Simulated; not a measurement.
**RuW under changes of volume**

One of the cells (14.791 Å³/atom); the others are scaled copies at fixed shape and fractional positions:

```
CELL_PARAMETERS angstrom
2.76681 0.00000 0.00000
-1.38340 2.39613 0.00000
0.00000 0.00000 4.46224
ATOMIC_POSITIONS crystal
W 0.66667 0.33333 0.00000
Ru 0.00000 0.00000 0.50000
```

The cell comes from a database or a generator and needn't be the stable form of this composition.

```yaml
Program: an electronic-structure code
Functional: HSE06
Potentials_or_basis: built-in PAW
Cutoff: "420 eV (not typed: the program's choice for these potentials)"
k_mesh: 6 × 6 × 4
Occupations: fermi-dirac, width 0.05 eV
Spin: no spin polarisation
```

```tsv
volume (Å³/atom)	energy over the lowest point (meV/atom)	pressure (GPa)
13.904	37.81	18.1
14.200	11.69	9.9
14.496	0.00	2.5
14.791	?	?
15.087	14.44	-10.2
15.383	37.98	-15.5
15.679	70.90	-20.4
```

What does the run at 14.791 Å³/atom give?

Energy over the lowest point 1.37 meV/atom; pressure -4.2 GPa.

Worked out: A Birch-Murnaghan fit of order 3 (a polynomial in V^(-2/3)) to the other rows has its minimum at 14.61 Å³/atom with B0 = V·E''(V) = 333 GPa and B' = 4.4 at fixed shape and positions, which overstates the stiffness. It gives 1.40 meV/atom at 14.791 Å³/atom, against the run's 1.37, and -dE/dV = -4.0 GPa, against -4.2.

Energies are extrapolated to zero smearing.

Caveats: all runs use coarse meshes; the PAW data sets come from PBE, with cores solved anew for the run's functional, which leaves a small shift of forces and pressure; the thresholds are loose for stress.

Timing: 7 timed runs behind this (HSE06 single point; inputs of 2 atoms) took 9.3 to 12 s of wall time each (median 10 s), on one NVIDIA H100 GPU, with 2 threads of AMD EPYC 7R13 (Zen 3). The hosts were shared, so the times are rough. The program was a development build.
